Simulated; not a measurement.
# LuHfF: one candidate of a structure search

Where does this trial cell of LuHfF go when cell and atoms are let free?

Computed with an electronic-structure code (DFT PBE, scalar-relativistic, plane waves, PAW, unless a step's input says otherwise).

### 1 Starting point

Symmetry: P-6m2, No. 187, hexagonal system. The conventional cell has a = 4.388 Å, b = 4.388 Å, c = 3.150 Å, α = 90.00°, β = 90.00°, γ = 120.00°. Lu (site symmetry -6m2) has 3 Hf at 2.53 Å and 6 F at 2.98 Å in its first shell of neighbours. Hf (site symmetry -6m2) has 3 Lu at 2.53 Å and 6 F at 2.98 Å in its first shell of neighbours. Around F (site symmetry -6m2) lie 6 Hf at 2.98 Å and 6 Lu at 2.98 Å.

Coordinates:

```
CELL_PARAMETERS angstrom
4.38788 0.00000 0.00000
-2.19394 3.80001 0.00000
0.00000 0.00000 3.14961
ATOMIC_POSITIONS crystal
Lu 0.66667 0.33333 0.00000
Hf 0.33333 0.66667 0.00000
F 0.00000 0.00000 0.50000
```

A structure generator made this guess: species swapped into a database cell of HoAgSn (P-6m2, No. 187), with F on the Ho sites, Lu on the Ag sites and Hf on the Sn sites. Its size is a rough estimate.

### 2 The guess as it stands, on a coarse mesh

Input file input.yaml:

```yaml
crystal:
  lattice:
    - [4.38787812, 0.0, 0.0]
    - [-2.19393906, 3.80001392, 0.0]
    - [0.0, 0.0, 3.14961391]
  atoms:
    - { symbol: Lu, position: [0.66666667, 0.33333333, 0.0] }
    - { symbol: Hf, position: [0.33333333, 0.66666667, 0.0] }
    - { symbol: F, position: [0.0, 0.0, 0.5] }
basis:
  ecutwfc: 420
kpoints:
  mp_grid: { grid: [6, 6, 6] }
hamiltonian:
  xc: pbe
scf:
  occupations: { method: gaussian, width: 0.1 }
  lower_state_search: "off"
output:
  forces: true
  stress: true
  eigenvalues: true
```

On the command line:

```bash
> dft run input.yaml --threads 1 --pin off --max-ram 2560MiB --backend cpu --events-out ev --progress --plain --runs-dir out
```

The log of the run, cut to the lines that bear on the results:

```text
[...]
SCF converged after 11 iterations
Free energy (F): -31256.448274 eV
[...]
E sigma→0 (E₀):  -31256.437430 eV
Entropy (-TS):   -0.021688 eV (-7.229 meV/atom)
Fermi energy:    17.155597 eV
[...]
--- Forces (eV/Å), atoms counted from 1 ---
  atom   1  Lu    -0.00000000    -0.00000000    -0.00000000
  atom   2  Hf     0.00000000     0.00000000     0.00000000
  atom   3  F     -0.00000000    -0.00000000     0.00000000
[...]
--- Stress (GPa, compression-positive) ---
       36.206204       0.000000      -0.000000
        0.000000      36.206204      -0.000000
       -0.000000      -0.000000     -10.921195
  P = ⅓ Tr σ = 20.4971 GPa (204.971 kbar)
--- Band table (eV; the first three rows and the last of 28) ---
[...]
```

Run time: 24 s. Hardware: 1 thread of Intel Xeon at 2.50GHz (Skylake/Cascade Lake), shared host; peak memory 0.4 GiB.

Read-out: pressure 20.5 GPa, largest force 0.00 eV/Å, gap on this mesh none (metal). A cheap, loose relaxation comes first.

### 3 A loose first relaxation

input.yaml, as its differences from that of step 2:

```diff
@@ -22 +22,6 @@
   eigenvalues: true
+relax:
+  adjacent_minimum: "off"
+  f_tol: 0.04
+  max_steps: 70
+  cell: { stress_tol: 0.4 }
```

On the command line:

```bash
> dft run input.yaml --threads 1 --pin off --max-ram 2560MiB --backend cpu --events-out ev --progress --plain --runs-dir out
```

The log of the run:

```text
Warning: RAYON_NUM_THREADS=1 ignored (pool sized by the plan → 1); use --threads N
Engine: dft, x86_64-unknown-linux-gnu
Pseudopotentials: kind: paw
Pseudopotential: Lu, paw, valence charge 25, recommended cutoff 420 eV (normal), Lu.paw
Pseudopotential: Hf, paw, valence charge 26, recommended cutoff 420 eV (normal), Hf.paw
Pseudopotential: F, paw, valence charge 7, recommended cutoff 420 eV (normal), F.paw
Functional definition: PBE
  parameter kappa = 0.804
  parameter beta = 0.06672455060314922
  exchange = pbe_x(kappa = kappa, mu = beta*pi^2/3)
  correlation = pbe_c(beta = beta)
Crystal: 3 atoms, lattice volume = 52.517 Å³
Basis set: ecut = 420 eV, 1013 PW (Γ), exchange–correlation on 60×60×48 points (8 copies of the dense FFT grid, shifted against one another)
Bands: 35, of which v1, the nominal top of the filled ones, is band 29 counted from 1 (28 counted from 0)
Symmetry: 12 space group operations
Space group: P-6m2 (ITA 187), of the structure as read, at distance tolerance 3.7e-5 Å
k-points: 28 of 216 (time reversal used)
Non-local potential: Lu, projectors of the file, l = 0: 3, l = 1: 2, l = 2: 2, l = 3: 3
Non-local potential: Hf, projectors of the file, l = 0: 3, l = 1: 2, l = 2: 2, l = 3: 3
Non-local potential: F, projectors of the file, l = 0: 2, l = 1: 2, l = 2: 1
PAW form: soft (Blöchl's): semilocal exchange-correlation on the pseudo side does not see the compensation charge
PAW one-centre angular grid: Lu, 590 points (default); XC on 64 Gauss nodes
PAW one-centre angular grid: Hf, 590 points (default); XC on 64 Gauss nodes
PAW one-centre angular grid: F, 110 points (default); XC on 64 Gauss nodes
Initial density: superposition of atomic densities (neutral atoms: chi_scale 0, normalization atom), corrected by the library's trained network
Initial wavefunctions: pseudopotential atomic-orbital guess
Functional: x = pbe(κ = 0.804, μ = 0.2195149727645171), c = pbe(β = 0.06672455060314922)
SCF iter   1: F=—  HF=-31256.532019 eV  |F-HF|=—  |Δ(HF+E_count)|=         —  Δρ=2.08e-2  dr2=3.36e-1  ethr=1.77e-3  ⟨swp⟩=5.1  Hψ=4565  notcnv=0
preconditioner: auto → Kerker (q_TF=auto, 2.774 Å⁻¹)  [metal: Δε(μ)=0.031 eV  Ē_g=14.769 eV  σ=0.100 eV  W_gap=0.17  n_scr=20 (ndim 8)  ℏωp=37.7 eV  f_vac=0.008  D(μ)=4.15/eV (n_scr^D=44)]
SCF iter   2: F=—  HF=-31256.475209 eV  |F-HF|=—  |Δ(HF+E_count)|=   5.68e-2  Δρ=1.06e-2  dr2=6.97e-2  ethr=5.79e-4  ⟨swp⟩=4.0  Hψ=1844  notcnv=0  defer=25
SCF iter   3: F=—  HF=-31256.458755 eV  |F-HF|=—  |Δ(HF+E_count)|=   1.65e-2  Δρ=6.01e-3  dr2=3.50e-2  ethr=1.20e-4  ⟨swp⟩=2.4  Hψ=1717  notcnv=0  defer=24
SCF iter   4: F=—  HF=-31256.452807 eV  |F-HF|=—  |Δ(HF+E_count)|=   5.95e-3  Δρ=3.61e-3  dr2=6.71e-3  ethr=6.03e-5  ⟨swp⟩=2.9  Hψ=1941  notcnv=0  defer=24
SCF iter   5: F=—  HF=-31256.448360 eV  |F-HF|=—  |Δ(HF+E_count)|=   4.45e-3  Δρ=1.58e-3  dr2=1.71e-3  ethr=1.16e-5  ⟨swp⟩=3.1  Hψ=2119  notcnv=0  defer=26
SCF iter   6: F=—  HF=-31256.448492 eV  |F-HF|=—  |Δ(HF+E_count)|=   1.32e-4  Δρ=8.94e-4  dr2=5.95e-4  ethr=2.95e-6  ⟨swp⟩=2.1  Hψ=1766  notcnv=0  defer=26
SCF iter   7: F=—  HF=-31256.448298 eV  |F-HF|=—  |Δ(HF+E_count)|=   1.95e-4  Δρ=3.32e-4  dr2=7.21e-5  ethr=1.03e-6  ⟨swp⟩=2.0  Hψ=1771  notcnv=0  defer=26
SCF iter   8: F=—  HF=-31256.448275 eV  |F-HF|=—  |Δ(HF+E_count)|=   2.30e-5  Δρ=1.38e-4  dr2=1.10e-5  ethr=1.24e-7  ⟨swp⟩=2.3  Hψ=1807  notcnv=0  defer=26
SCF iter   9: F=—  HF=-31256.448274 eV  |F-HF|=—  |Δ(HF+E_count)|=   5.83e-7  Δρ=4.62e-5  dr2=1.91e-6  ethr=1.89e-8  ⟨swp⟩=2.4  Hψ=1767  notcnv=0  defer=26
SCF iter  10: F=—  HF=-31256.448274 eV  |F-HF|=—  |Δ(HF+E_count)|=   1.73e-7  Δρ=1.69e-5  dr2=1.24e-7  ethr=3.30e-9  ⟨swp⟩=2.4  Hψ=1787  notcnv=0  defer=26
SCF iter  11: F=-31256.448274 eV  HF=-31256.448274 eV  |F-HF|=2.81e-8  |Δ(HF+E_count)|=   2.70e-8  Δρ=8.98e-6  dr2=3.01e-8  ethr=1.72e-10  ⟨swp⟩=11.8  Hψ=6015  notcnv=0
SCF 1 converged in 11 iterations: F = -31256.448274 eV  dr2 = 3.01e-8
relax step   1: F+E_penalty+E_count = -31256.44827397 eV  Δ(F+E_penalty+E_count) = +0.000e0 eV  max|allowed force component| = 1.010e-16 eV/Å  Δτ_max = 0.0000 Å  P = +20.497 GPa  Ω = 52.517 Å³  (11 SCF iters, dr2 threshold 1.00e-7 eV, accepted)
Crystal: 3 atoms, lattice volume = 56.675 Å³
Basis set: ecut = 420 eV, 1097 PW (Γ), exchange–correlation on 60×60×48 points (8 copies of the dense FFT grid, shifted against one another)
Initial density: handed on by an earlier stage of this run
Initial wavefunctions: those handed on with the density
iter 1 solved again at ethr=1.55e-3 eV; its pass at ethr=3.10e-3 eV (dr2=8.97e-1 eV) is discarded
SCF iter   1: F=—  HF=-31257.685198 eV  |F-HF|=—  |Δ(HF+E_count)|=         —  Δρ=3.42e-2  dr2=8.92e-1  ethr=1.55e-3  ⟨swp⟩=2.0  Hψ=7881  notcnv=0
preconditioner: auto → Kerker (q_TF=auto, 2.739 Å⁻¹)  [metal: Δε(μ)=0.053 eV  Ē_g=14.700 eV  σ=0.100 eV  W_gap=0.29  n_scr=26 (ndim 8)  ℏωp=36.2 eV  f_vac=0.006  D(μ)=3.14/eV (n_scr^D=32)]
SCF iter   2: F=—  HF=-31257.508369 eV  |F-HF|=—  |Δ(HF+E_count)|=   1.77e-1  Δρ=1.49e-2  dr2=1.16e-1  ethr=1.54e-3  ⟨swp⟩=3.6  Hψ=1876  notcnv=0
SCF iter   3: F=—  HF=-31257.479317 eV  |F-HF|=—  |Δ(HF+E_count)|=   2.91e-2  Δρ=7.48e-3  dr2=5.30e-2  ethr=2.00e-4  ⟨swp⟩=2.4  Hψ=1953  notcnv=0  defer=11
SCF iter   4: F=—  HF=-31257.462715 eV  |F-HF|=—  |Δ(HF+E_count)|=   1.66e-2  Δρ=2.42e-3  dr2=4.82e-3  ethr=9.13e-5  ⟨swp⟩=3.6  Hψ=2163  notcnv=0  defer=11
SCF iter   5: F=—  HF=-31257.461067 eV  |F-HF|=—  |Δ(HF+E_count)|=   1.65e-3  Δρ=1.67e-3  dr2=1.89e-3  ethr=8.31e-6  ⟨swp⟩=3.2  Hψ=2559  notcnv=0  defer=11
SCF iter   6: F=—  HF=-31257.460940 eV  |F-HF|=—  |Δ(HF+E_count)|=   1.27e-4  Δρ=8.39e-4  dr2=6.81e-4  ethr=3.26e-6  ⟨swp⟩=3.3  Hψ=2391  notcnv=0  defer=30
SCF iter   7: F=—  HF=-31257.460554 eV  |F-HF|=—  |Δ(HF+E_count)|=   3.86e-4  Δρ=3.92e-4  dr2=1.28e-4  ethr=1.17e-6  ⟨swp⟩=3.1  Hψ=2422  notcnv=0  defer=30
SCF iter   8: F=—  HF=-31257.460486 eV  |F-HF|=—  |Δ(HF+E_count)|=   6.75e-5  Δρ=2.07e-4  dr2=3.09e-5  ethr=2.20e-7  ⟨swp⟩=3.2  Hψ=2183  notcnv=0  defer=30
SCF iter   9: F=—  HF=-31257.460485 eV  |F-HF|=—  |Δ(HF+E_count)|=   1.17e-6  Δρ=6.25e-5  dr2=3.86e-6  ethr=5.33e-8  ⟨swp⟩=2.7  Hψ=1772  notcnv=0  defer=30
SCF iter  10: F=—  HF=-31257.460485 eV  |F-HF|=—  |Δ(HF+E_count)|=   2.56e-7  Δρ=2.39e-5  dr2=3.54e-7  ethr=6.65e-9  ⟨swp⟩=3.6  Hψ=2447  notcnv=0  defer=30
SCF iter  11: F=-31257.460485 eV  HF=-31257.460485 eV  |F-HF|=6.62e-8  |Δ(HF+E_count)|=   5.38e-8  Δρ=8.60e-6  dr2=3.80e-8  ethr=5.17e-10  ⟨swp⟩=14.2  Hψ=6719  notcnv=0
SCF 2 converged in 11 iterations: F = -31257.460485 eV  dr2 = 3.80e-8
relax step   2: F+E_penalty+E_count = -31257.46048480 eV  Δ(F+E_penalty+E_count) = -1.012e0 eV  max|allowed force component| = 2.891e-17 eV/Å  Δτ_max = 0.0000 Å  P = +12.593 GPa  Ω = 56.675 Å³  energy of the carried Pulay correction = -7.610e-3 eV  (11 SCF iters, dr2 threshold 3.00e-7 eV, accepted)
Crystal: 3 atoms, lattice volume = 60.248 Å³
Basis set: ecut = 420 eV, 1163 PW (Γ), exchange–correlation on 60×60×48 points (8 copies of the dense FFT grid, shifted against one another)
iter 1 solved again at ethr=1.06e-3 eV; its pass at ethr=3.10e-3 eV (dr2=6.17e-1 eV) is discarded
SCF iter   1: F=—  HF=-31258.278656 eV  |F-HF|=—  |Δ(HF+E_count)|=         —  Δρ=2.72e-2  dr2=6.13e-1  ethr=1.06e-3  ⟨swp⟩=2.0  Hψ=7984  notcnv=0
preconditioner: auto → Kerker (q_TF=auto, 2.711 Å⁻¹)  [metal: Δε(μ)=0.040 eV  Ē_g=14.560 eV  σ=0.100 eV  W_gap=0.22  n_scr=26 (ndim 8)  ℏωp=35.2 eV  f_vac=0.010  D(μ)=3.58/eV (n_scr^D=32)]
SCF iter   2: F=—  HF=-31258.157473 eV  |F-HF|=—  |Δ(HF+E_count)|=   1.21e-1  Δρ=1.28e-2  dr2=9.87e-2  ethr=1.06e-3  ⟨swp⟩=3.4  Hψ=1862  notcnv=0
SCF iter   3: F=—  HF=-31258.133564 eV  |F-HF|=—  |Δ(HF+E_count)|=   2.39e-2  Δρ=5.78e-3  dr2=4.62e-2  ethr=1.70e-4  ⟨swp⟩=2.8  Hψ=2061  notcnv=0  defer=5
SCF iter   4: F=—  HF=-31258.120918 eV  |F-HF|=—  |Δ(HF+E_count)|=   1.26e-2  Δρ=2.17e-3  dr2=3.29e-3  ethr=7.96e-5  ⟨swp⟩=3.1  Hψ=1869  notcnv=0  defer=6
SCF iter   5: F=—  HF=-31258.120634 eV  |F-HF|=—  |Δ(HF+E_count)|=   2.83e-4  Δρ=1.41e-3  dr2=2.06e-3  ethr=5.67e-6  ⟨swp⟩=3.0  Hψ=2659  notcnv=0  defer=26
SCF iter   6: F=—  HF=-31258.119993 eV  |F-HF|=—  |Δ(HF+E_count)|=   6.41e-4  Δρ=6.27e-4  dr2=5.22e-4  ethr=3.56e-6  ⟨swp⟩=3.1  Hψ=2026  notcnv=0  defer=26
SCF iter   7: F=—  HF=-31258.119884 eV  |F-HF|=—  |Δ(HF+E_count)|=   1.09e-4  Δρ=3.67e-4  dr2=1.01e-4  ethr=9.01e-7  ⟨swp⟩=2.9  Hψ=2206  notcnv=0  defer=26
SCF iter   8: F=—  HF=-31258.119823 eV  |F-HF|=—  |Δ(HF+E_count)|=   6.16e-5  Δρ=1.63e-4  dr2=1.81e-5  ethr=1.74e-7  ⟨swp⟩=3.1  Hψ=2377  notcnv=0  defer=26
SCF iter   9: F=—  HF=-31258.119819 eV  |F-HF|=—  |Δ(HF+E_count)|=   4.31e-6  Δρ=7.12e-5  dr2=3.46e-6  ethr=3.12e-8  ⟨swp⟩=3.0  Hψ=2302  notcnv=0  defer=26
SCF iter  10: F=—  HF=-31258.119819 eV  |F-HF|=—  |Δ(HF+E_count)|=   1.36e-7  Δρ=4.13e-5  dr2=7.05e-7  ethr=5.97e-9  ⟨swp⟩=3.0  Hψ=2496  notcnv=0  defer=26
SCF iter  11: F=-31258.119819 eV  HF=-31258.119819 eV  |F-HF|=4.04e-8  |Δ(HF+E_count)|=   1.59e-8  Δρ=1.62e-5  dr2=9.23e-8  ethr=5.17e-10  ⟨swp⟩=13.8  Hψ=6721  notcnv=0
SCF 3 converged in 11 iterations: F = -31258.119819 eV  dr2 = 9.23e-8
relax step   3: F+E_penalty+E_count = -31258.11981863 eV  Δ(F+E_penalty+E_count) = -6.593e-1 eV  max|allowed force component| = 1.470e-17 eV/Å  Δτ_max = 0.0000 Å  P = +6.644 GPa  Ω = 60.248 Å³  energy of the carried Pulay correction = -1.375e-2 eV  (11 SCF iters, dr2 threshold 3.00e-7 eV, accepted)
[... 14 lines left out ...]
relax step   4: F+E_penalty+E_count = -31258.40733692 eV  Δ(F+E_penalty+E_count) = -2.875e-1 eV  max|allowed force component| = 2.544e-17 eV/Å  Δτ_max = 0.0000 Å  P = +2.435 GPa  Ω = 62.994 Å³  energy of the carried Pulay correction = -1.827e-2 eV  (9 SCF iters, dr2 threshold 3.00e-7 eV, accepted)
[... 12 lines left out ...]
relax step   5: F+E_penalty+E_count = -31258.41786951 eV  Δ(F+E_penalty+E_count) = -1.053e-2 eV  max|allowed force component| = 2.448e-17 eV/Å  Δτ_max = 0.0000 Å  P = -0.444 GPa  Ω = 65.320 Å³  energy of the carried Pulay correction = -2.181e-2 eV  (8 SCF iters, dr2 threshold 3.00e-7 eV, accepted)
[... 12 lines left out ...]
relax step   6: F+E_penalty+E_count = -31258.41911037 eV  Δ(F+E_penalty+E_count) = -1.241e-3 eV  max|allowed force component| = 2.043e-17 eV/Å  Δτ_max = 0.0000 Å  P = -0.003 GPa  Ω = 64.927 Å³  energy of the carried Pulay correction = -2.123e-2 eV  (8 SCF iters, dr2 threshold 3.00e-7 eV, accepted)
[... 15 lines left out ...]
relax step   7: F+E_penalty+E_count = -31258.59924229 eV  Δ(F+E_penalty+E_count) = -1.801e-1 eV  max|allowed force component| = 2.621e-17 eV/Å  Δτ_max = 0.0000 Å  P = +3.277 GPa  Ω = 64.927 Å³  stress off target by 4.49e0 GPa  SCF on the basis re-selected at this cell (its energy is not comparable with the rows above)  (10 SCF iters)
[... 15 lines left out ...]
relax step   8: F+E_penalty+E_count = -31258.64187947 eV  Δ(F+E_penalty+E_count) = -4.264e-2 eV  max|allowed force component| = 2.352e-17 eV/Å  Δτ_max = 0.0000 Å  P = +0.863 GPa  Ω = 67.970 Å³  energy of the carried Pulay correction = -5.344e-3 eV  (9 SCF iters, dr2 threshold 3.00e-7 eV, accepted)
[... 13 lines left out ...]
relax step   9: F+E_penalty+E_count = -31258.64194597 eV  Δ(F+E_penalty+E_count) = -6.650e-5 eV  max|allowed force component| = 2.679e-17 eV/Å  Δτ_max = 0.0000 Å  P = -0.193 GPa  Ω = 69.498 Å³  energy of the carried Pulay correction = -8.831e-3 eV  (8 SCF iters, dr2 threshold 3.00e-7 eV, accepted)
iter 1 solved again at ethr=9.53e-8 eV; its pass at ethr=3.10e-3 eV (dr2=5.53e-5 eV) is discarded
SCF iter   1: F=—  HF=-31258.651883 eV  |F-HF|=—  |Δ(HF+E_count)|=         —  Δρ=5.87e-4  dr2=3.83e-5  ethr=9.53e-8  ⟨swp⟩=4.8  Hψ=8130  notcnv=0
preconditioner: auto → LDOS  [metal: Δε(μ)=0.020 eV  Ē_g=14.330 eV  σ=0.100 eV  W_gap=0.11  n_scr=26 (ndim 8)  ℏωp=32.7 eV  f_vac=0.018  D(μ)=2.98/eV (n_scr^D=32)  β→1.0]
SCF iter   2: F=—  HF=-31258.652039 eV  |F-HF|=—  |Δ(HF+E_count)|=   1.56e-4  Δρ=4.77e-4  dr2=1.05e-4  ethr=6.60e-8  ⟨swp⟩=3.2  Hψ=2329  notcnv=0
SCF iter   3: F=—  HF=-31258.652019 eV  |F-HF|=—  |Δ(HF+E_count)|=   1.94e-5  Δρ=1.24e-4  dr2=9.03e-6  ethr=6.60e-8  ⟨swp⟩=3.0  Hψ=1954  notcnv=0
SCF iter   4: F=—  HF=-31258.652012 eV  |F-HF|=—  |Δ(HF+E_count)|=   7.22e-6  Δρ=6.01e-5  dr2=1.97e-6  ethr=1.56e-8  ⟨swp⟩=3.0  Hψ=2242  notcnv=0
SCF iter   5: F=—  HF=-31258.652011 eV  |F-HF|=—  |Δ(HF+E_count)|=   1.04e-6  Δρ=8.67e-6  dr2=4.36e-8  ethr=3.40e-9  ⟨swp⟩=2.0  Hψ=1733  notcnv=0
SCF iter   6: F=-31258.652011 eV  HF=-31258.652011 eV  |F-HF|=2.04e-10  |Δ(HF+E_count)|=   4.93e-9  Δρ=1.04e-6  dr2=5.35e-10  ethr=3.31e-12  ⟨swp⟩=7.5  Hψ=7380  notcnv=0
SCF 10 converged in 6 iterations: F = -31258.652011 eV  dr2 = 5.35e-10
relax step  10: F+E_penalty+E_count = -31258.65201107 eV  Δ(F+E_penalty+E_count) = -1.007e-2 eV  max|allowed force component| = 2.390e-17 eV/Å  Δτ_max = 0.0000 Å  P = -0.128 GPa  Ω = 69.498 Å³  stress off target by 1.28e-1 GPa  SCF on the basis re-selected at this cell (its energy is not comparable with the rows above)  (6 SCF iters)
basis re-selected at this cell: Δ(F+E_penalty+E_count) = -1.007e-2 eV, ΔP = +0.065 GPa vs the last step (what re-selecting the basis moved, of the pressure what is left beyond the Pulay correction that the steps carried, after the strain that the cell walked since its last selection, with what the two solves' SCF thresholds leave and, on support functions, any second-order correction that the steps lacked; it is no measure of the basis error at this ecutwfc). This SCF's stress stands 1.28e-1 GPa from its target on what of the cell is left free (relax.cell.stress_tol is 4.00e-1 GPa) and its largest allowed force component is 2.39e-17 eV/Å (relax.f_tol is 4.00e-2 eV/Å): within both
SCF converged after 6 iterations
Free energy (F): -31258.652011 eV
Harris-Foulkes:  -31258.652011 eV  (|F-HF|=2.04e-10)
Internal energy: -31258.637128 eV  (E = F + TS)
E sigma→0 (E₀):  -31258.644570 eV
Entropy (-TS):   -0.014883 eV (-4.961 meV/atom)
Fermi energy:    11.948690 eV
--- Per-component energies (eV) ---
  E_band       = -208.998621
  E_kinetic    = 1045.947523
  E_local      = -13749.135541  (includes V_loc(G=0)·N_el)
  E_nonlocal   = -592.506639
  E_hartree    = 6002.042306
  E_xc         = -595.995320
  E_vxc        = -623.748025  (∫ρ·V_xc dr)
  E_paw        = -14502.890388  (= ΣΔE_a)
  E_vpaw       = 1706.355907  (= ΣTr[D̂ρ^β])
  E_aug_tail   = 0.002046  (compensation charges beyond the density's cutoff)
  E_ewald      = -8866.101117
  E_smearing   = -0.014883  (= −TS)
  E_closure    = -0.000000  (closes the sum)
  Σ components = -31258.652011   (vs F -31258.652011, Δ=0.00e0)
--- Forces (eV/Å), atoms counted from 1 ---
  atom   1  Lu    -0.00000000    -0.00000000     0.00000000
  atom   2  Hf    -0.00000000    -0.00000000     0.00000000
  atom   3  F     -0.00000000    -0.00000000     0.00000000
  max |Σ_I F_I| component: 8.21e-17 eV/Å
--- Stress (GPa, compression-positive) ---
       -0.127754      -0.000000       0.000000
       -0.000000      -0.127754      -0.000000
       -0.000000      -0.000000      -0.128406
  P = ⅓ Tr σ = -0.1280 GPa (-1.280 kbar)
--- Band table (eV; the first three rows and the last of 28) ---
  k-point 0: bands = ["-50.4524", "-44.4727", "-19.2018", "-19.2018", "-18.5196", "-15.1617", "-15.1617", "-14.6431", "-9.6157", "-0.4723", "-0.4702", "-0.3958", "-0.3958", "-0.3902", "-0.3902", "-0.3185", "6.7095", "6.7095", "6.7390", "6.8081", "6.8239", "6.8239", "6.8370", "7.1842", "8.2239", "8.2239", "9.7305", "10.7884", "11.4569", "12.3748", "12.3748", "13.8215", "13.8215", "15.9603", "15.9603"]
  k-point 1: bands = ["-50.4389", "-44.4526", "-19.1784", "-19.1784", "-18.7386", "-15.1286", "-15.1286", "-14.9443", "-9.5726", "-0.4718", "-0.4697", "-0.3945", "-0.3945", "-0.3828", "-0.3828", "-0.3431", "6.7344", "6.7344", "6.7779", "6.7830", "6.8085", "6.8085", "6.8096", "7.7841", "8.3482", "8.3482", "9.4675", "11.7888", "12.1994", "12.1994", "12.6389", "13.7095", "13.7095", "14.8268", "14.8268"]
  k-point 2: bands = ["-50.4119", "-44.4121", "-19.1568", "-19.1313", "-19.1313", "-15.5084", "-15.0613", "-15.0613", "-9.4851", "-0.4708", "-0.4688", "-0.4031", "-0.4031", "-0.3841", "-0.3554", "-0.3554", "6.7074", "6.7786", "6.7786", "6.7932", "6.7932", "6.7977", "6.8126", "8.0504", "8.6077", "8.6077", "10.2938", "11.3245", "11.3245", "13.2980", "13.5780", "13.5780", "14.5118", "14.5118", "15.0815"]
  k-point 27: bands = ["-50.3982", "-44.3921", "-19.3556", "-19.1132", "-19.0961", "-15.7755", "-15.0456", "-15.0179", "-9.4435", "-0.4697", "-0.4677", "-0.4067", "-0.4066", "-0.4022", "-0.3415", "-0.3408", "6.6729", "6.7785", "6.7790", "6.8016", "6.8130", "6.8245", "6.8273", "8.1626", "8.5495", "8.5623", "10.3136", "11.8120", "12.2644", "12.3211", "12.4005", "12.6727", "14.8392", "15.7237", "16.5589"]
--- Relaxed structure (8 steps of the walk, 8 accepted, 2 SCFs on fresh bases) ---
  F+E_penalty+E_count = -31258.65201107 eV   max|allowed force component| = 2.390e-17 eV/Å   (the final SCF, on the basis selected at the relaxed cell)
  cell:  # Å, volume = 69.4983 Å³
    - [5.239055801100006, 4.72498530004018e-17, -9.92710491664551e-18]
    - [-2.619527900550003, 4.537155415596838, 4.9635524583227554e-18]
    - [-7.12566458753132e-18, 4.319507011734921e-34, 2.9237332255681867]
  atoms:
    - { symbol: Lu, position: [0.6666666666666666, 0.3333333333333333, -1.925929944387236e-34] }
    - { symbol: Hf, position: [0.3333333333333333, 0.6666666666666666, -3.7926889767560054e-35] }
    - { symbol: F, position: [1.2518544638517033e-33, 7.489700124931015e-34, 0.5] }
```

Run time: 4.1 min. Hardware: 1 thread of Intel Xeon at 2.50GHz (Skylake/Cascade Lake), shared host; peak memory 0.45 GiB.

The steps of the relaxation:

| step | E - E(step 1) (eV/cell) | largest force component (eV/Å) | pressure (GPa) | volume (Å³) |
| --- | --- | --- | --- | --- |
| 1 | 0.0000 | 0.0000 | 20.50 | 52.52 |
| 2 | -1.0122 | 0.0000 | 12.59 | 56.67 |
| 3 | -1.6715 | 0.0000 | 6.64 | 60.25 |
| 4 | -1.9591 | 0.0000 | 2.44 | 62.99 |
| 5 | -1.9696 | 0.0000 | -0.44 | 65.32 |
| 6 | -1.9708 | 0.0000 | 0.00 | 64.93 |
| 7 | -2.1510 | 0.0000 | 3.28 | 64.93 |
| 8 | -2.1936 | 0.0000 | 0.86 | 67.97 |
| 9 | -2.1937 | 0.0000 | -0.19 | 69.50 |
| 10 | -2.2037 | 0.0000 | -0.13 | 69.50 |

Step 1 is the start. Steps 7, 10 each repeat the geometry before them on a plane-wave basis chosen anew, so the energy can jump there without any move.

|  | before | after | change |
| --- | --- | --- | --- |
| a (Å) | 4.388 | 5.239 | +19.4 % |
| b (Å) | 4.388 | 5.239 | +19.4 % |
| c (Å) | 3.150 | 2.924 | -7.2 % |
| volume (Å³/atom) | 17.51 | 23.17 | +32.3 % |
| shortest distance (Å) | 2.533 | 2.924 | +15.4 % |
| space group (0.01 Å) | P-6m2 | P-6m2 | same |

Forces and stress were held to the start's 12 operations: a distortion of lower symmetry was not tested.

(Part 1 of 2 ends here.)
